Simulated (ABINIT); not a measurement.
A run of ABINIT 10.8.3 (patched build) is set up as follows.

File run.abi:

```
pp_dirpath "./"
pseudos "Au.GGA_PBE-JTH.xml, Al.GGA_PBE-JTH.xml"

acell 3*1.0 Angstrom
rprim
     3.2239420000     0.0000000000     0.0000000000
     0.0000000000     3.2239420000     0.0000000000
     0.0000000000     0.0000000000     3.2239420000
ntypat 2
znucl 79 13
natom 2
typat 1 2
xcart
     1.5868468200     1.6023475331     1.5931302830
    -0.0184989792     0.0283029868     0.0316849020 Angstrom
chkprim 0
chksymtnons 0
tolsym 1.0e-6

ecut 20.0
pawecutdg 40.0
pawxcdev 0

kptopt 1
ngkpt 8 8 8
nshiftk 1
shiftk 0.0 0.0 0.0

ixc 11

nband 11
occopt 3
tsmear 0.05 eV

nstep 100
tolvrs 1.0e-9

iomode 3
prtwf 0
prtden 0
prteig 0
prtebands 0
```

Potentials or basis: JTH PAW PBE v2.0.

Run with:

```console
$ abinit run.abi > log 2>&1
```

Q: Estimate the pressure.

A: -0.6 GPa.

Q: Estimate the band gap on the k mesh.

A: None (metal or under the smearing width).

Forces in eV/Å, atoms in the order of the input:
```
Au   0.011  0.061  0.079
Al  -0.011 -0.061 -0.079
```

The run has no spin-orbit coupling, so splittings on Au are missing.

The PBE single point behind this (2 atoms in its input) took 2 min on one thread of Arm Neoverse V2. The host was shared with other jobs.
